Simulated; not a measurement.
# LaZrN2: from a guess to a relaxed structure, part 3 of 4

Aim: relax a trial structure of LaZrN2 and see where it ends.

DFT PBE, scalar-relativistic, plane waves, PAW. The steps go on from the part before.

## Step 4: Coarse relaxation, continued

The end of the coarse run is made exact in the group found at a tolerance of 0.06 Å and reduced to its primitive cell.

input.yaml

```yaml
crystal:
  lattice:
    - [3.6813476706, 0.0, 0.0]
    - [0.0, 3.6813476706, 0.0]
    - [0.0, 0.0, 5.4750886674]
  atoms:
    - { symbol: La, position: [0.5, 0.5, 0.5] }
    - { symbol: Zr, position: [0.0, 0.0, 0.0] }
    - { symbol: "N", position: [0.0, 0.5, 0.20517513] }
    - { symbol: "N", position: [0.5, 0.0, 0.79482487] }
basis:
  ecutwfc: 420
kpoints:
  mp_grid: { grid: [6, 6, 4] }
hamiltonian:
  xc: pbe
scf:
  occupations: { method: gaussian, width: 0.1 }
  lower_state_search: "off"
output:
  forces: true
  stress: true
  eigenvalues: true
relax:
  adjacent_minimum: "off"
  f_tol: 0.04
  max_steps: 70
  cell: { stress_tol: 0.4 }
```

Started as:

```sh
> dft run input.yaml --threads 1 --pin off --max-ram 2560MiB --backend cpu --events-out ev --progress --plain --runs-dir out
```

The log of the run:

```text
Warning: RAYON_NUM_THREADS=1 ignored (pool sized by the plan → 1); use --threads N
Engine: dft, x86_64-unknown-linux-gnu
Pseudopotentials: kind: paw
Pseudopotential: La, paw, valence charge 11, recommended cutoff 420 eV (normal), La.paw
Pseudopotential: Zr, paw, valence charge 12, recommended cutoff 420 eV (normal), Zr.paw
Pseudopotential: N, paw, valence charge 5, recommended cutoff 420 eV (normal), N.paw
Functional definition: PBE
  parameter kappa = 0.804
  parameter beta = 0.06672455060314922
  exchange = pbe_x(kappa = kappa, mu = beta*pi^2/3)
  correlation = pbe_c(beta = beta)
Crystal: 4 atoms, lattice volume = 74.200 Å³
Basis set: ecut = 420 eV, 1451 PW (Γ), exchange–correlation on 50×50×80 points (8 copies of the dense FFT grid, shifted against one another)
Bands: 21, of which v1, the nominal top of the filled ones, is band 17 counted from 1 (16 counted from 0)
Symmetry: 8 space group operations
Space group: P-4m2 (ITA 115), of the structure as read, at distance tolerance 4.2e-5 Å
k-points: 30 of 144 (time reversal used)
Non-local potential: La, projectors of the file, l = 0: 3, l = 1: 2, l = 2: 2, l = 3: 3
Non-local potential: Zr, projectors of the file, l = 0: 3, l = 1: 2, l = 2: 2, l = 3: 2
Non-local potential: N, projectors of the file, l = 0: 2, l = 1: 2, l = 2: 1
PAW form: soft (Blöchl's): semilocal exchange-correlation on the pseudo side does not see the compensation charge
PAW one-centre angular grid: La, 590 points (default); XC on 64 Gauss nodes
PAW one-centre angular grid: Zr, 590 points (default); XC on 64 Gauss nodes
PAW one-centre angular grid: N, 110 points (default); XC on 64 Gauss nodes
Initial density: superposition of atomic densities (neutral atoms: chi_scale 0, normalization atom), corrected by the library's trained network
Initial wavefunctions: pseudopotential atomic-orbital guess
Functional: x = pbe(κ = 0.804, μ = 0.2195149727645171), c = pbe(β = 0.06672455060314922)
SCF iter   1: F=—  HF=-11206.850931 eV  |F-HF|=—  |Δ(HF+E_count)|=         —  Δρ=4.97e-3  dr2=2.17e-2  ethr=1.77e-3  ⟨swp⟩=4.4  Hψ=2698  notcnv=0
preconditioner: auto → Kerker (q_TF=auto, 2.384 Å⁻¹)  [metal: Δε(μ)=0.013 eV  Ē_g=9.883 eV  σ=0.100 eV  W_gap=0.07  n_scr=16 (ndim 8)  ℏωp=20.7 eV  f_vac=0.000  D(μ)=4.05/eV (n_scr^D=36)]
SCF iter   2: F=—  HF=-11206.850848 eV  |F-HF|=—  |Δ(HF+E_count)|=   8.27e-5  Δρ=2.93e-3  dr2=7.88e-3  ethr=6.58e-5  ⟨swp⟩=2.9  Hψ=1368  notcnv=0  defer=4
SCF iter   3: F=—  HF=-11206.851921 eV  |F-HF|=—  |Δ(HF+E_count)|=   1.07e-3  Δρ=1.72e-3  dr2=3.39e-3  ethr=2.39e-5  ⟨swp⟩=2.2  Hψ=841  notcnv=0  defer=5
SCF iter   4: F=—  HF=-11206.851916 eV  |F-HF|=—  |Δ(HF+E_count)|=   5.34e-6  Δρ=5.56e-4  dr2=4.03e-4  ethr=1.03e-5  ⟨swp⟩=2.0  Hψ=821  notcnv=0  defer=5
SCF iter   5: F=—  HF=-11206.851964 eV  |F-HF|=—  |Δ(HF+E_count)|=   4.82e-5  Δρ=1.34e-4  dr2=2.82e-5  ethr=1.22e-6  ⟨swp⟩=2.4  Hψ=934  notcnv=0  defer=5
SCF iter   6: F=—  HF=-11206.851978 eV  |F-HF|=—  |Δ(HF+E_count)|=   1.36e-5  Δρ=3.60e-5  dr2=2.30e-6  ethr=8.55e-8  ⟨swp⟩=2.0  Hψ=889  notcnv=0  defer=5
SCF iter   7: F=—  HF=-11206.851978 eV  |F-HF|=—  |Δ(HF+E_count)|=   1.30e-7  Δρ=1.00e-5  dr2=1.63e-7  ethr=6.98e-9  ⟨swp⟩=2.1  Hψ=968  notcnv=0  defer=5
SCF iter   8: F=-11206.851978 eV  HF=-11206.851978 eV  |F-HF|=4.14e-9  |Δ(HF+E_count)|=   1.55e-8  Δρ=2.88e-6  dr2=9.27e-9  ethr=3.03e-10  ⟨swp⟩=5.7  Hψ=2676  notcnv=0
SCF 1 converged in 8 iterations: F = -11206.851978 eV  dr2 = 9.27e-9
relax step   1: F+E_penalty+E_count = -11206.85197774 eV  Δ(F+E_penalty+E_count) = +0.000e0 eV  max|allowed force component| = 1.102e-1 eV/Å  Δτ_max = 0.0000 Å  P = -0.383 GPa  Ω = 74.200 Å³  (8 SCF iters, dr2 threshold 1.00e-7 eV, accepted)
Crystal: 4 atoms, lattice volume = 74.055 Å³
Basis set: ecut = 420 eV, 1443 PW (Γ), exchange–correlation on 50×50×80 points (8 copies of the dense FFT grid, shifted against one another)
Initial density: handed on by an earlier stage of this run
Initial wavefunctions: those handed on with the density
iter 1 solved again at ethr=3.52e-6 eV; its pass at ethr=3.10e-3 eV (dr2=1.16e-3 eV) is discarded
SCF iter   1: F=—  HF=-11206.857770 eV  |F-HF|=—  |Δ(HF+E_count)|=         —  Δρ=1.33e-3  dr2=1.16e-3  ethr=3.52e-6  ⟨swp⟩=2.5  Hψ=4940  notcnv=0
preconditioner: auto → Kerker (q_TF=auto, 2.384 Å⁻¹)  [metal: Δε(μ)=0.059 eV  Ē_g=9.921 eV  σ=0.100 eV  W_gap=0.33  n_scr=16 (ndim 8)  ℏωp=20.7 eV  f_vac=0.000  D(μ)=4.39/eV (n_scr^D=36)]
SCF iter   2: F=—  HF=-11206.857711 eV  |F-HF|=—  |Δ(HF+E_count)|=   5.90e-5  Δρ=7.82e-4  dr2=5.07e-4  ethr=3.51e-6  ⟨swp⟩=1.0  Hψ=643  notcnv=0
SCF iter   3: F=—  HF=-11206.857702 eV  |F-HF|=—  |Δ(HF+E_count)|=   9.01e-6  Δρ=3.98e-4  dr2=1.76e-4  ethr=1.54e-6  ⟨swp⟩=2.2  Hψ=913  notcnv=0
SCF iter   4: F=—  HF=-11206.857696 eV  |F-HF|=—  |Δ(HF+E_count)|=   6.19e-6  Δρ=1.22e-4  dr2=2.47e-5  ethr=5.32e-7  ⟨swp⟩=2.0  Hψ=834  notcnv=0
SCF iter   5: F=—  HF=-11206.857693 eV  |F-HF|=—  |Δ(HF+E_count)|=   2.34e-6  Δρ=3.00e-5  dr2=1.39e-6  ethr=7.49e-8  ⟨swp⟩=2.1  Hψ=846  notcnv=0
SCF iter   6: F=-11206.857694 eV  HF=-11206.857693 eV  |F-HF|=4.79e-8  |Δ(HF+E_count)|=   2.20e-7  Δρ=9.20e-6  dr2=8.78e-8  ethr=1.21e-9  ⟨swp⟩=6.3  Hψ=3077  notcnv=0
SCF 2 converged in 6 iterations: F = -11206.857694 eV  dr2 = 8.78e-8
relax step   2: F+E_penalty+E_count = -11206.85769354 eV  Δ(F+E_penalty+E_count) = -5.716e-3 eV  max|allowed force component| = 7.246e-3 eV/Å  Δτ_max = 0.0079 Å  P = -0.239 GPa  Ω = 74.055 Å³  energy of the carried Pulay correction = +2.193e-4 eV  (6 SCF iters, dr2 threshold 4.00e-7 eV, accepted)
Initial wavefunctions: pseudopotential atomic-orbital guess (no wavefunctions were taken with the density)
iter 1 solved again at ethr=2.41e-8 eV; its pass at ethr=3.10e-3 eV (dr2=7.95e-6 eV) is discarded
SCF iter   1: F=—  HF=-11206.857565 eV  |F-HF|=—  |Δ(HF+E_count)|=         —  Δρ=5.45e-5  dr2=2.74e-7  ethr=2.41e-8  ⟨swp⟩=4.0  Hψ=4890  notcnv=0
preconditioner: auto → Kerker (q_TF=auto, 2.384 Å⁻¹)  [metal: Δε(μ)=0.062 eV  Ē_g=9.919 eV  σ=0.100 eV  W_gap=0.34  n_scr=16 (ndim 8)  ℏωp=20.7 eV  f_vac=0.000  D(μ)=4.40/eV (n_scr^D=36)]
SCF iter   2: F=—  HF=-11206.857585 eV  |F-HF|=—  |Δ(HF+E_count)|=   2.07e-5  Δρ=2.91e-5  dr2=1.02e-7  ethr=8.30e-10  ⟨swp⟩=2.3  Hψ=1115  notcnv=0
SCF iter   3: F=—  HF=-11206.857586 eV  |F-HF|=—  |Δ(HF+E_count)|=   5.95e-7  Δρ=2.96e-6  dr2=1.09e-8  ethr=3.10e-10  ⟨swp⟩=2.0  Hψ=987  notcnv=0
SCF iter   4: F=—  HF=-11206.857586 eV  |F-HF|=—  |Δ(HF+E_count)|=   4.03e-9  Δρ=2.29e-6  dr2=4.85e-9  ethr=7.76e-12  ⟨swp⟩=5.5  Hψ=2573  notcnv=0
SCF iter   5: F=-11206.857586 eV  HF=-11206.857586 eV  |F-HF|=2.35e-10  |Δ(HF+E_count)|=  2.24e-10  Δρ=8.00e-7  dr2=5.22e-10  ethr=7.76e-12  ⟨swp⟩=4.0  Hψ=2123  notcnv=0
SCF 3 converged in 5 iterations: F = -11206.857586 eV  dr2 = 5.22e-10
relax step   3: F+E_penalty+E_count = -11206.85758590 eV  Δ(F+E_penalty+E_count) = +1.076e-4 eV  max|allowed force component| = 7.272e-3 eV/Å  Δτ_max = 0.0000 Å  P = -0.240 GPa  Ω = 74.055 Å³  stress off target by 4.09e-1 GPa  SCF on the basis re-selected at this cell (its energy is not comparable with the rows above)  (5 SCF iters)
basis re-selected at this cell: Δ(F+E_penalty+E_count) = +1.076e-4 eV, ΔP = -0.001 GPa vs the last step (what re-selecting the basis moved, of the pressure what is left beyond the Pulay correction that the steps carried, after the strain that the cell walked since its last selection, with what the two solves' SCF thresholds leave and, on support functions, any second-order correction that the steps lacked; it is no measure of the basis error at this ecutwfc). This SCF's stress stands 4.09e-1 GPa from its target on what of the cell is left free (relax.cell.stress_tol is 4.00e-1 GPa) and its largest allowed force component is 7.27e-3 eV/Å (relax.f_tol is 4.00e-2 eV/Å): not within both, so this SCF does not close the relaxation
Crystal: 4 atoms, lattice volume = 73.671 Å³
iter 1 solved again at ethr=6.47e-6 eV; its pass at ethr=3.10e-3 eV (dr2=2.14e-3 eV) is discarded
SCF iter   1: F=—  HF=-11206.859699 eV  |F-HF|=—  |Δ(HF+E_count)|=         —  Δρ=1.25e-3  dr2=2.13e-3  ethr=6.47e-6  ⟨swp⟩=2.0  Hψ=4814  notcnv=0
preconditioner: auto → Kerker (q_TF=auto, 2.386 Å⁻¹)  [metal: Δε(μ)=0.019 eV  Ē_g=9.928 eV  σ=0.100 eV  W_gap=0.11  n_scr=16 (ndim 8)  ℏωp=20.7 eV  f_vac=0.000  D(μ)=4.41/eV (n_scr^D=36)]
SCF iter   2: F=—  HF=-11206.859483 eV  |F-HF|=—  |Δ(HF+E_count)|=   2.17e-4  Δρ=6.69e-4  dr2=7.27e-4  ethr=6.44e-6  ⟨swp⟩=2.2  Hψ=769  notcnv=0
SCF iter   3: F=—  HF=-11206.859411 eV  |F-HF|=—  |Δ(HF+E_count)|=   7.17e-5  Δρ=3.87e-4  dr2=2.12e-4  ethr=2.20e-6  ⟨swp⟩=2.2  Hψ=830  notcnv=0
SCF iter   4: F=—  HF=-11206.859386 eV  |F-HF|=—  |Δ(HF+E_count)|=   2.47e-5  Δρ=1.03e-4  dr2=1.66e-5  ethr=6.42e-7  ⟨swp⟩=2.0  Hψ=880  notcnv=0
SCF iter   5: F=—  HF=-11206.859384 eV  |F-HF|=—  |Δ(HF+E_count)|=   2.49e-6  Δρ=3.58e-5  dr2=1.47e-6  ethr=5.02e-8  ⟨swp⟩=2.3  Hψ=977  notcnv=0
SCF iter   6: F=-11206.859384 eV  HF=-11206.859384 eV  |F-HF|=4.90e-8  |Δ(HF+E_count)|=   3.02e-7  Δρ=1.07e-5  dr2=1.37e-7  ethr=1.21e-9  ⟨swp⟩=6.6  Hψ=3056  notcnv=0
SCF 4 converged in 6 iterations: F = -11206.859384 eV  dr2 = 1.37e-7
relax step   4: F+E_penalty+E_count = -11206.85938416 eV  Δ(F+E_penalty+E_count) = -1.798e-3 eV  max|allowed force component| = 4.063e-2 eV/Å  Δτ_max = 0.0024 Å  P = +0.227 GPa  Ω = 73.671 Å³  energy of the carried Pulay correction = +5.897e-4 eV  (6 SCF iters, dr2 threshold 4.00e-7 eV, accepted)
Crystal: 4 atoms, lattice volume = 73.859 Å³
iter 1 solved again at ethr=5.95e-7 eV; its pass at ethr=3.10e-3 eV (dr2=1.96e-4 eV) is discarded
SCF iter   1: F=—  HF=-11206.859349 eV  |F-HF|=—  |Δ(HF+E_count)|=         —  Δρ=4.41e-4  dr2=1.84e-4  ethr=5.95e-7  ⟨swp⟩=2.4  Hψ=4443  notcnv=0
preconditioner: auto → Kerker (q_TF=auto, 2.385 Å⁻¹)  [metal: Δε(μ)=0.017 eV  Ē_g=9.929 eV  σ=0.100 eV  W_gap=0.09  n_scr=16 (ndim 8)  ℏωp=20.7 eV  f_vac=0.000  D(μ)=4.43/eV (n_scr^D=36)]
SCF iter   2: F=—  HF=-11206.859324 eV  |F-HF|=—  |Δ(HF+E_count)|=   2.49e-5  Δρ=2.13e-4  dr2=3.83e-5  ethr=5.58e-7  ⟨swp⟩=2.0  Hψ=822  notcnv=0
SCF iter   3: F=—  HF=-11206.859340 eV  |F-HF|=—  |Δ(HF+E_count)|=   1.68e-5  Δρ=1.23e-4  dr2=1.56e-5  ethr=1.16e-7  ⟨swp⟩=2.4  Hψ=988  notcnv=0
SCF iter   4: F=—  HF=-11206.859341 eV  |F-HF|=—  |Δ(HF+E_count)|=   5.03e-7  Δρ=3.57e-5  dr2=1.99e-6  ethr=4.72e-8  ⟨swp⟩=2.6  Hψ=980  notcnv=0
SCF iter   5: F=—  HF=-11206.859341 eV  |F-HF|=—  |Δ(HF+E_count)|=   2.34e-7  Δρ=1.11e-5  dr2=2.50e-7  ethr=6.02e-9  ⟨swp⟩=2.4  Hψ=1007  notcnv=0
SCF iter   6: F=-11206.859341 eV  HF=-11206.859341 eV  |F-HF|=2.06e-9  |Δ(HF+E_count)|=   1.73e-8  Δρ=2.98e-6  dr2=1.26e-8  ethr=3.13e-10  ⟨swp⟩=5.5  Hψ=2747  notcnv=0
SCF 5 converged in 6 iterations: F = -11206.859341 eV  dr2 = 1.26e-8
relax step   5: F+E_penalty+E_count = -11206.85934120 eV  Δ(F+E_penalty+E_count) = +4.296e-5 eV  max|allowed force component| = 2.714e-3 eV/Å  Δτ_max = 0.0038 Å  P = -0.104 GPa  Ω = 73.859 Å³  energy of the carried Pulay correction = +3.048e-4 eV  (6 SCF iters, dr2 threshold 1.03e-7 eV, accepted)
iter 1 solved again at ethr=5.76e-8 eV; its pass at ethr=3.10e-3 eV (dr2=1.90e-5 eV) is discarded
SCF iter   1: F=—  HF=-11206.859271 eV  |F-HF|=—  |Δ(HF+E_count)|=         —  Δρ=5.30e-5  dr2=1.94e-7  ethr=5.76e-8  ⟨swp⟩=3.8  Hψ=4638  notcnv=0
preconditioner: auto → Kerker (q_TF=auto, 2.385 Å⁻¹)  [metal: Δε(μ)=0.019 eV  Ē_g=9.930 eV  σ=0.100 eV  W_gap=0.11  n_scr=16 (ndim 8)  ℏωp=20.7 eV  f_vac=0.000  D(μ)=4.43/eV (n_scr^D=36)]
SCF iter   2: F=—  HF=-11206.859289 eV  |F-HF|=—  |Δ(HF+E_count)|=   1.85e-5  Δρ=2.79e-5  dr2=5.63e-8  ethr=5.89e-10  ⟨swp⟩=2.3  Hψ=1145  notcnv=0
SCF iter   3: F=-11206.859290 eV  HF=-11206.859290 eV  |F-HF|=2.80e-10  |Δ(HF+E_count)|=   5.09e-7  Δρ=1.27e-6  dr2=1.30e-9  ethr=7.76e-12  ⟨swp⟩=5.5  Hψ=3106  notcnv=0
SCF 6 converged in 3 iterations: F = -11206.859290 eV  dr2 = 1.30e-9
relax step   6: F+E_penalty+E_count = -11206.85928993 eV  Δ(F+E_penalty+E_count) = +5.127e-5 eV  max|allowed force component| = 2.727e-3 eV/Å  Δτ_max = 0.0000 Å  P = -0.106 GPa  Ω = 73.859 Å³  stress off target by 1.06e-1 GPa  SCF on the basis re-selected at this cell (its energy is not comparable with the rows above)  (3 SCF iters)
basis re-selected at this cell: Δ(F+E_penalty+E_count) = +5.127e-5 eV, ΔP = -0.002 GPa vs the last step (what re-selecting the basis moved, of the pressure what is left beyond the Pulay correction that the steps carried, after the strain that the cell walked since its last selection, with what the two solves' SCF thresholds leave and, on support functions, any second-order correction that the steps lacked; it is no measure of the basis error at this ecutwfc). This SCF's stress stands 1.06e-1 GPa from its target on what of the cell is left free (relax.cell.stress_tol is 4.00e-1 GPa) and its largest allowed force component is 2.73e-3 eV/Å (relax.f_tol is 4.00e-2 eV/Å): within both
SCF converged after 3 iterations
Free energy (F): -11206.859290 eV
Harris-Foulkes:  -11206.859290 eV  (|F-HF|=2.80e-10)
Internal energy: -11206.837137 eV  (E = F + TS)
E sigma→0 (E₀):  -11206.848213 eV
Entropy (-TS):   -0.022153 eV (-5.538 meV/atom)
Fermi energy:    11.956775 eV
--- Per-component energies (eV) ---
  E_band       = -131.731111
  E_kinetic    = 786.048189
  E_local      = -1519.864623  (includes V_loc(G=0)·N_el)
  E_nonlocal   = 265.761763
  E_hartree    = 504.909319
  E_xc         = -422.351375
  E_vxc        = -492.680387  (∫ρ·V_xc dr)
  E_paw        = -8624.032491  (= ΣΔE_a)
  E_vpaw       = -180.814916  (= ΣTr[D̂ρ^β])
  E_aug_tail   = 0.000212  (compensation charges beyond the density's cutoff)
  E_ewald      = -2197.308132
  E_smearing   = -0.022153  (= −TS)
  E_closure    = -0.000000  (closes the sum)
  Σ components = -11206.859290   (vs F -11206.859290, Δ=0.00e0)
--- Forces (eV/Å), atoms counted from 1 ---
  atom   1  La     0.00000000     0.00000000     0.00000000
  atom   2  Zr     0.00000000     0.00000000     0.00000000
  atom   3  N      0.00000000     0.00000000    -0.00272700
  atom   4  N      0.00000000     0.00000000     0.00272700
  max |Σ_I F_I| component: 0.00e0 eV/Å
--- Stress (GPa, compression-positive) ---
       -0.105761      -0.000000       0.000000
       -0.000000      -0.105761       0.000000
        0.000000       0.000000      -0.105105
  P = ⅓ Tr σ = -0.1055 GPa (-1.055 kbar)
--- Band table (eV; the first three rows and the last of 30) ---
  k-point 0: bands = ["-37.4237", "-20.6129", "-15.6381", "-15.4335", "-15.4335", "-5.2462", "-4.0211", "-4.0211", "-2.3467", "-0.6511", "6.9679", "7.6224", "7.6224", "7.7018", "9.6065", "9.6065", "11.1917", "11.5915", "13.6982", "14.1557", "14.1557"]
  k-point 1: bands = ["-37.4237", "-20.6142", "-15.6325", "-15.4333", "-15.4333", "-5.3610", "-4.0235", "-4.0235", "-2.0877", "-0.7387", "6.9791", "7.4381", "7.7910", "7.7910", "9.3362", "9.3362", "11.2992", "11.9413", "13.0006", "14.0987", "14.1906"]
  k-point 2: bands = ["-37.4237", "-20.6155", "-15.6269", "-15.4332", "-15.4332", "-5.4644", "-4.0260", "-4.0260", "-1.7942", "-0.8708", "7.0666", "7.1204", "8.0366", "8.0366", "8.9952", "8.9952", "11.5923", "11.8988", "12.7933", "14.0422", "14.2244"]
  k-point 29: bands = ["-37.3985", "-20.3923", "-15.6811", "-15.6811", "-15.5520", "-5.3994", "-5.3994", "-4.3094", "-1.0148", "-1.0148", "7.7123", "7.7804", "7.8725", "8.8768", "9.3134", "9.3134", "11.7564", "11.7564", "12.0167", "14.1532", "14.1532"]
--- Relaxed structure (4 steps of the walk, 4 accepted, 2 SCFs on fresh bases) ---
  F+E_penalty+E_count = -11206.85928993 eV   max|allowed force component| = 2.727e-3 eV/Å   (the final SCF, on the basis selected at the relaxed cell)
  cell:  # Å, volume = 73.8595 Å³
    - [3.632471881496656, 8.436242387058538e-35, 0.0]
    - [8.436242387058538e-35, 3.632471881496656, 0.0]
    - [0.0, 0.0, 5.597599457004227]
  atoms:
    - { symbol: La, position: [0.5, 0.5, 0.49999999999999994] }
    - { symbol: Zr, position: [-7.603788215659337e-33, -3.2944368572595385e-83, -1.980245870612299e-20] }
    - { symbol: N, position: [-1.0683886473733342e-32, 0.5, 0.203473396430769] }
    - { symbol: N, position: [0.5, 1.3363823550460978e-51, 0.7965266035692309] }
```

Run time: 31 s. Hardware: 1 thread of Intel Xeon at 2.70GHz, shared host; peak memory 0.39 GiB.

The steps of the relaxation:

```csv
step,E - E(step 1) (eV/cell),largest force component (eV/Å),pressure (GPa),volume (Å³)
1,0.0000,0.1102,-0.38,74.20
2,-0.0057,0.0072,-0.24,74.06
3,-0.0056,0.0073,-0.24,74.06
4,-0.0074,0.0406,0.23,73.67
5,-0.0074,0.0027,-0.10,73.86
6,-0.0073,0.0027,-0.11,73.86
```

Step 1 is the start. Steps 3, 6 each repeat the geometry before them on a plane-wave basis chosen anew, so the energy can jump there without any move.

|  | before | after | change |
| --- | --- | --- | --- |
| a (Å) | 3.681 | 3.632 | -1.3 % |
| b (Å) | 3.681 | 3.632 | -1.3 % |
| c (Å) | 5.475 | 5.598 | +2.2 % |
| volume (Å³/atom) | 18.55 | 18.46 | -0.5 % |
| shortest distance (Å) | 2.156 | 2.144 | -0.6 % |
| space group (0.01 Å) | P-4m2 | P-4m2 | same |

The run keeps the 8 symmetry operations of the start, so it could not have lowered the symmetry.

[end of part 3 of 4]
